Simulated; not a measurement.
# LuSnPt: densities and their differences, part 2 of 2

Aim: see in LuSnPt how the density differs from that of free atoms, which states sit where, how the density follows a moved atom, how charge passes between sublattices and how compression changes the bonding charge. The geometry is as listed and is not relaxed.

DFT PBE, scalar-relativistic, plane waves, PAW.

### Step 8. The cell at 85 % of its volume

Fractional coordinates and the k mesh are kept.

File input.yaml:

```yaml
crystal:
  lattice:
    - [7.0062395083, 0.0, 0.0]
    - [-3.5031197541, 6.0675813991, 0.0]
    - [0.0, 0.0, 3.7328833746]
  atoms:
    - { symbol: Lu, position: [0.40378564, 0.40378564, 0.5] }
    - { symbol: Lu, position: [0.59621436, 0.0, 0.5] }
    - { symbol: Lu, position: [0.0, 0.59621436, 0.5] }
    - { symbol: Sn, position: [0.73837213, 0.73837213, 0.0] }
    - { symbol: Sn, position: [0.26162787, 0.0, 0.0] }
    - { symbol: Sn, position: [0.0, 0.26162787, 0.0] }
    - { symbol: Pt, position: [0.66666667, 0.33333333, 0.0] }
    - { symbol: Pt, position: [0.33333333, 0.66666667, 0.0] }
    - { symbol: Pt, position: [0.0, 0.0, 0.5] }
basis:
  ecutwfc: 420
  fft_grid_basis: typed
kpoints:
  mp_grid: { grid: [6, 6, 8] }
hamiltonian:
  xc: pbe
  pseudopotentials: { kind: paw }
scf:
  occupations: { method: gaussian, width: 0.05 }
output:
  forces: true
  stress: true
  eigenvalues: true
  bader: true
  write_density: true
  volumetric_format: npy
  elf: true
```

On the command line:

```bash
dft run input.yaml --threads 2 --pin off --max-ram 4096MiB --backend cpu --events-out ev --progress --plain --runs-dir out
```

Output:

```text
Warning: RAYON_NUM_THREADS=2 ignored (pool sized by the plan → 2); use --threads N
Engine: dft, aarch64-unknown-linux-gnu
Pseudopotentials: kind: paw
Pseudopotential: Lu, paw, valence charge 25, recommended cutoff 420 eV (normal), Lu.paw
Pseudopotential: Sn, paw, valence charge 14, recommended cutoff 420 eV (normal), Sn.paw
Pseudopotential: Pt, paw, valence charge 18, recommended cutoff 420 eV (normal), Pt.paw
Functional definition: PBE
  parameter kappa = 0.804
  parameter beta = 0.06672455060314922
  exchange = pbe_x(kappa = kappa, mu = beta*pi^2/3)
  correlation = pbe_c(beta = beta)
Crystal: 9 atoms, lattice volume = 158.688 Å³
Basis set: ecut = 420 eV, 3103 PW (Γ), exchange–correlation on 96×96×50 points (8 copies of the dense FFT grid, shifted against one another)
Bands: 103, of which v1, the nominal top of the filled ones, is band 86 counted from 1 (85 counted from 0)
Symmetry: 12 space group operations
Space group: P-62m (ITA 189), of the structure as read, at distance tolerance 5.4e-5 Å
k-points: 35 of 288 (time reversal used)
Non-local potential: Lu, projectors of the file, l = 0: 3, l = 1: 2, l = 2: 2, l = 3: 3
Non-local potential: Sn, projectors of the file, l = 0: 2, l = 1: 2, l = 2: 2, l = 3: 2
Non-local potential: Pt, projectors of the file, l = 0: 3, l = 1: 2, l = 2: 2, l = 3: 1
PAW form: soft (Blöchl's): semilocal exchange-correlation on the pseudo side does not see the compensation charge
PAW one-centre angular grid: Lu, 590 points (default); XC on 64 Gauss nodes
PAW one-centre angular grid: Sn, 590 points (default); XC on 64 Gauss nodes
PAW one-centre angular grid: Pt, 590 points (default); XC on 64 Gauss nodes
Initial density: superposition of atomic densities (neutral atoms: chi_scale 0, normalization atom), corrected by the library's trained network
Initial wavefunctions: pseudopotential atomic-orbital guess
Functional: x = pbe(κ = 0.804, μ = 0.2195149727645171), c = pbe(β = 0.06672455060314922)
SCF iter   1: F=—  HF=-99845.363671 eV  |F-HF|=—  |Δ(HF+E_count)|=         —  Δρ=3.37e-3  dr2=1.58e-2  ethr=1.77e-3  ⟨swp⟩=6.1  Hψ=15841  notcnv=0  defer=113
preconditioner: auto → Resta (q_TF=auto, 2.762 Å⁻¹)  ε∞=6.6  [insulator: Δε(μ)=0.082 eV  Ē_g=14.830 eV  σ=0.050 eV  W_gap=0.72  n_scr=68 (ndim 8)  ℏωp=35.0 eV  f_vac=0.000  D(μ)=1.43/eV (n_scr^D=6)  ε∞_Penn≈6.6]
SCF iter   2: F=—  HF=-99845.359495 eV  |F-HF|=—  |Δ(HF+E_count)|=   4.18e-3  Δρ=1.83e-3  dr2=4.39e-3  ethr=9.25e-6  ⟨swp⟩=3.2  Hψ=7687  notcnv=0  defer=271
SCF iter   3: F=—  HF=-99845.359492 eV  |F-HF|=—  |Δ(HF+E_count)|=   2.92e-6  Δρ=4.40e-4  dr2=2.14e-4  ethr=2.57e-6  ⟨swp⟩=2.0  Hψ=4853  notcnv=0  defer=271
SCF iter   4: F=—  HF=-99845.359481 eV  |F-HF|=—  |Δ(HF+E_count)|=   1.13e-5  Δρ=3.00e-4  dr2=1.11e-4  ethr=1.25e-7  ⟨swp⟩=3.0  Hψ=8210  notcnv=0  defer=271
SCF iter   5: F=—  HF=-99845.359387 eV  |F-HF|=—  |Δ(HF+E_count)|=   9.44e-5  Δρ=1.11e-4  dr2=1.96e-5  ethr=6.49e-8  ⟨swp⟩=3.0  Hψ=6691  notcnv=0  defer=271
SCF iter   6: F=—  HF=-99845.359382 eV  |F-HF|=—  |Δ(HF+E_count)|=   5.12e-6  Δρ=3.68e-5  dr2=2.20e-6  ethr=1.14e-8  ⟨swp⟩=2.2  Hψ=6450  notcnv=0  defer=271
SCF iter   7: F=-99845.359381 eV  HF=-99845.359381 eV  |F-HF|=1.78e-8  |Δ(HF+E_count)|=   9.23e-7  Δρ=5.71e-6  dr2=5.65e-8  ethr=5.85e-11  ⟨swp⟩=12.9  Hψ=30536  notcnv=0
SCF 1 converged in 7 iterations: F = -99845.359381 eV  dr2 = 5.65e-8
SCF converged after 7 iterations
Free energy (F): -99845.359381 eV
Harris-Foulkes:  -99845.359381 eV  (|F-HF|=1.78e-8)
Internal energy: -99845.357360 eV  (E = F + TS)
E sigma→0 (E₀):  -99845.358370 eV
Entropy (-TS):   -0.002021 eV (-0.225 meV/atom)
Fermi energy:    20.846666 eV
--- Per-component energies (eV) ---
  E_band       = 125.427690
  E_kinetic    = 3793.310726
  E_local      = -24458.637030  (includes V_loc(G=0)·N_el)
  E_nonlocal   = 2229.172809
  E_hartree    = 10735.839299
  E_xc         = -2612.666635
  E_vxc        = -2006.646570  (∫ρ·V_xc dr)
  E_paw        = -62909.717920  (= ΣΔE_a)
  E_vpaw       = -903.442301  (= ΣTr[D̂ρ^β])
  E_aug_tail   = 0.000712  (compensation charges beyond the density's cutoff)
  E_ewald      = -26622.659319
  E_smearing   = -0.002021  (= −TS)
  E_closure    = -0.000000  (closes the sum)
  Σ components = -99845.359381   (vs F -99845.359381, Δ=0.00e0)
--- Forces (eV/Å), atoms counted from 1 ---
  atom   1  Lu     0.09459053     0.16383560     0.00000000
  atom   2  Lu    -0.18918106     0.00000000     0.00000000
  atom   3  Lu     0.09459053    -0.16383560     0.00000000
  atom   4  Sn    -0.07179160    -0.12434669     0.00000000
  atom   5  Sn     0.14358319    -0.00000000     0.00000000
  atom   6  Sn    -0.07179160     0.12434669     0.00000000
  atom   7  Pt     0.00000000    -0.00000000     0.00000000
  atom   8  Pt     0.00000000     0.00000000     0.00000000
  atom   9  Pt    -0.00000000    -0.00000000     0.00000000
  max |Σ_I F_I| component: 1.30e-16 eV/Å
--- Stress (GPa, compression-positive) ---
       34.747794      -0.000000       0.000000
       -0.000000      34.747794       0.000000
        0.000000       0.000000      30.800885
  P = ⅓ Tr σ = 33.4322 GPa (334.322 kbar)
--- Band table (eV; the first three rows and the last of 35) ---
  k-point 0: bands = ["-78.5933", "-78.0344", "-78.0344", "-34.9580", "-34.9559", "-34.9559", "-32.9627", "-32.8300", "-32.8300", "-32.3308", "-32.3308", "-32.3272", "-32.3272", "-32.2454", "-32.2449", "-5.8812", "-5.8812", "-5.8254", "-5.8251", "-5.7154", "-5.7152", "-5.7152", "-5.6371", "-5.6371", "-0.8275", "-0.7903", "-0.7903", "-0.7774", "-0.7554", "-0.7554", "-0.7273", "-0.6824", "-0.6824", "-0.6691", "-0.6691", "-0.6649", "-0.6649", "-0.6477", "-0.6427", "8.8664", "12.1662", "12.1662", "13.3059", "15.1929", "15.1929", "15.4734", "15.6261", "15.6261", "15.8058", "15.8058", "15.8633", "16.0306", "16.0643", "16.0643", "16.0907", "16.2015", "16.2015", "16.2162", "16.2182", "16.2182", "16.2220", "16.2220", "16.2499", "16.2499", "16.2588", "16.2588", "16.2623", "16.2677", "16.2913", "16.3186", "16.3318", "16.3318", "16.3541", "16.7956", "16.7956", "16.9426", "17.4108", "17.4108", "17.4412", "17.4412", "17.7804", "17.7804", "20.9437", "21.3235", "21.3235", "21.8428", "22.1065", "23.0531", "23.0531", "23.1976", "23.1976", "23.5453", "23.6943", "23.8065", "25.4170", "25.4170", "25.7091", "25.7091", "25.9426", "26.9601", "26.9601", "27.8241", "27.9892"]
  k-point 1: bands = ["-78.5932", "-78.0344", "-78.0343", "-34.9581", "-34.9548", "-34.9548", "-32.9638", "-32.8299", "-32.8299", "-32.3307", "-32.3307", "-32.3278", "-32.3278", "-32.2460", "-32.2454", "-5.8795", "-5.8795", "-5.8232", "-5.8186", "-5.7427", "-5.7349", "-5.7349", "-5.6368", "-5.6368", "-0.8242", "-0.7880", "-0.7880", "-0.7837", "-0.7559", "-0.7559", "-0.7173", "-0.6787", "-0.6787", "-0.6694", "-0.6694", "-0.6609", "-0.6609", "-0.6489", "-0.6418", "9.0830", "12.1766", "12.1766", "13.5159", "14.9869", "14.9869", "15.5606", "15.7677", "15.7677", "15.8257", "15.9485", "15.9485", "16.0396", "16.0852", "16.0852", "16.1094", "16.1873", "16.1873", "16.2103", "16.2127", "16.2127", "16.2321", "16.2321", "16.2540", "16.2540", "16.2594", "16.2623", "16.2688", "16.2688", "16.2776", "16.3395", "16.3549", "16.3549", "16.3887", "16.7786", "16.7786", "16.9215", "17.2352", "17.2352", "17.5911", "17.5911", "17.8562", "17.8562", "19.8701", "21.3626", "21.3626", "22.0850", "22.1923", "22.6203", "22.6203", "22.8844", "23.1056", "23.1056", "23.8363", "24.0348", "24.9161", "24.9161", "26.2929", "26.2929", "26.5797", "26.7188", "26.7188", "28.1515", "28.3124"]
  k-point 2: bands = ["-78.5932", "-78.0343", "-78.0343", "-34.9585", "-34.9524", "-34.9524", "-32.9664", "-32.8297", "-32.8297", "-32.3306", "-32.3306", "-32.3292", "-32.3292", "-32.2485", "-32.2454", "-5.8755", "-5.8755", "-5.8183", "-5.8077", "-5.8031", "-5.7821", "-5.7821", "-5.6361", "-5.6361", "-0.8220", "-0.7864", "-0.7842", "-0.7842", "-0.7558", "-0.7558", "-0.6996", "-0.6782", "-0.6782", "-0.6595", "-0.6595", "-0.6531", "-0.6531", "-0.6501", "-0.6414", "9.7023", "12.1854", "12.1854", "14.0959", "14.8611", "14.8611", "15.2991", "15.7073", "15.8219", "15.8219", "16.0356", "16.0356", "16.0632", "16.0777", "16.0777", "16.1693", "16.1693", "16.1978", "16.2060", "16.2412", "16.2412", "16.2469", "16.2537", "16.2537", "16.2608", "16.2632", "16.2632", "16.2638", "16.2791", "16.2791", "16.3519", "16.5728", "16.5728", "16.6159", "16.7407", "16.7407", "16.9948", "16.9948", "17.1236", "17.8002", "17.8002", "18.0900", "18.0900", "18.4153", "20.8872", "20.8872", "21.4636", "21.8626", "22.4618", "22.4618", "22.9522", "23.1773", "23.1773", "24.1862", "24.2688", "24.3825", "24.3825", "25.9326", "25.9326", "26.0991", "27.0171", "27.0171", "27.9085", "27.9085"]
  k-point 34: bands = ["-78.5932", "-78.0343", "-78.0343", "-34.9545", "-34.9545", "-34.9480", "-32.9701", "-32.8294", "-32.8294", "-32.3319", "-32.3307", "-32.3307", "-32.3296", "-32.2487", "-32.2487", "-5.8702", "-5.8702", "-5.8629", "-5.8522", "-5.8461", "-5.8461", "-5.6982", "-5.6982", "-5.6518", "-0.8378", "-0.7904", "-0.7904", "-0.7836", "-0.7391", "-0.7391", "-0.6780", "-0.6780", "-0.6683", "-0.6683", "-0.6640", "-0.6592", "-0.6286", "-0.6286", "-0.6260", "11.3815", "12.0390", "12.0390", "14.1230", "14.7362", "14.7362", "15.1479", "15.1479", "15.7202", "16.0321", "16.0321", "16.0439", "16.0666", "16.0666", "16.1371", "16.1504", "16.2013", "16.2013", "16.2381", "16.2421", "16.2421", "16.2560", "16.2569", "16.2569", "16.2640", "16.2640", "16.2687", "16.2989", "16.2989", "16.3722", "16.6275", "16.6275", "16.6347", "16.7207", "16.8079", "16.8079", "16.9495", "17.1237", "17.9828", "17.9828", "18.0153", "18.0153", "18.6816", "18.6816", "19.0686", "20.0885", "20.0885", "20.4390", "22.0471", "22.1170", "22.1170", "23.1940", "24.0680", "24.0680", "24.5369", "24.5369", "24.7918", "26.1228", "26.1228", "26.3954", "26.7992", "26.7992", "27.8089", "28.1820"]
--- Bader charges: 9 sites ---
  site symbol  charge [e]  shift [e]
     0     Lu      1.5254     0.0002
     1     Lu      1.5254     0.0002
     2     Lu      1.5254     0.0002
     3     Sn      0.2221     0.0018
     4     Sn      0.2221     0.0018
     5     Sn      0.2221     0.0018
     6     Pt     -1.7965     0.0017
     7     Pt     -1.7964     0.0017
     8     Pt     -1.6496     0.0026
  estimated error of the sums over rays = 8.2e-4 e
```

Wall time 2.5 min (2 threads of Arm Neoverse N1, shared host); peak memory 0.73 GiB.

Deformation density at this volume.

Deformation density in a lattice plane of the grid's cell (edges 7.01 and 3.73 Å, at 0.000 of the third edge), which holds Lu and Sn and Pt.

Ten even steps from ' ' (-203.93 × 10⁻³ e/Å³) to '@' (207.03 × 10⁻³ e/Å³):
```
++++++==--==**++----==++++==============++++++++
++++****++------============------====++++**++++
==--==****++==============--==========++**++----
##::..--++++++==========++++==++====++****==  ..
++##==--==++++==========##**..::--==++****++::++
##::..--++++++==========++++==++====++****==  ..
==--==****++==============--==========++**++----
++++****++------============------====++++**++++
++++++==--==**++----==++++==============++++++++
======----**@@%%==--==++++++====================
```
Columns run along the first of these edges and rows up along the second, over one cell in 24 and 10 even steps from the bottom left corner. Atoms in the plane (fractional): Lu at (0.60, 0.50), Sn at (0.26, 0.00), Pt at (0.00, 0.50).

Describe the bonding charge.

Pt–Sn (2.62 Å): Δρ is +0.07 e/Å³ at the midpoint. Lu–Sn (3.00 Å): Δρ is −0.009 e/Å³ at the midpoint. In all about 0.27 e an atom is rearranged against the free atoms. Bader charges: Lu +1.52, Sn +0.22 and Pt −1.80 to −1.65 e.

### Step 9. Outcome

What follows sums up all 2 parts.

| quantity | value |
| --- | --- |
| gap on the mesh | none (metal) |
| pressure | 3.0 GPa |
| Bader charges | Lu +1.62, Sn +0.12, Pt -1.81 to -1.58 e |
| the states at the Fermi level | Lu 5d (40 %), Sn 5p (30 %) and Pt 5d (20 %) |
| stiffness against the shift of Pt7 | 8.2 eV/Å² |
| at 85 % volume | 33.4 GPa, gap none (metal), Bader Lu +1.52, Sn +0.22, Pt -1.80 to -1.65 e |

What this shows: Pt–Sn (2.76 Å): Δρ is +0.07 e/Å³ at the midpoint. Lu–Pt (2.99 Å): Δρ is +0.05 e/Å³ at the midpoint. Pt–Sn goes from 2.76 to 2.62 Å with the volume, and the deformation density at its midpoint stays at +0.07 e/Å³. Spin-orbit coupling is left out for Lu, Pt.
